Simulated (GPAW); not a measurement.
# CrB2: single point with PBE

The system is CrB2.

```
Cr B
1.0
     2.97000    0.00000    0.00000
    -1.48500    2.57210    0.00000
     0.00000    0.00000    3.07000
Cr B
1 2
Direct
  0.00000 0.00000 0.00000
  0.66667 0.33333 0.50000
  0.33333 0.66667 0.50000
```

* Program: GPAW 26.7.0
* Task: single point
* Functional: PBE
* Potentials or basis: GPAW PAW data sets (gpaw-data 1.2.1)
* Cutoff: 800 eV
* Basis: pw
* k mesh: 10 × 10 × 9
* Occupations: fermi-dirac, width 0.05 eV
* Spin: collinear spin, ferromagnetic start
* Starting moments: [4.5, 0.0, 0.0] μB
* Maxiter: 150

```
Pressure               : -2.8 GPa
Band gap on the k mesh : none (metal or under the smearing width)
Net moment             : 1.33 μB per cell
Site moments           : Cr +1.32; B -0.01 μB
```

Stress tensor (GPa, compression positive):
```
-1.80  0.00  0.00
 0.00 -1.80  0.00
 0.00  0.00 -4.79
```

Levels at points of the mesh, in eV from the Fermi level:
Spin up:
```csv
k point,band 5,band 6,band 7,band 8,band 9,band 10
"(0.00, 0.00, 0.00)",-2.69,-0.46,-0.46,2.07,2.07,5.33
"(0.50, 0.50, 0.00)",-3.74,-0.83,-0.09,0.37,3.51,5.69
```
Spin down:
```
           k point  band 2  band 3  band 4  band 5  band 6  band 7  band 8  band 9
(0.00, 0.00, 0.00)   -3.30   -3.30   -2.69   -2.35    0.49    0.49    2.81    2.81
(0.50, 0.50, 0.00)  -10.23   -3.99   -3.56   -2.69    0.09    1.24    1.98    3.48
```

Run time: 49 s on 1 thread of Arm Neoverse V2 (shared host), peak memory 0.2 GiB.

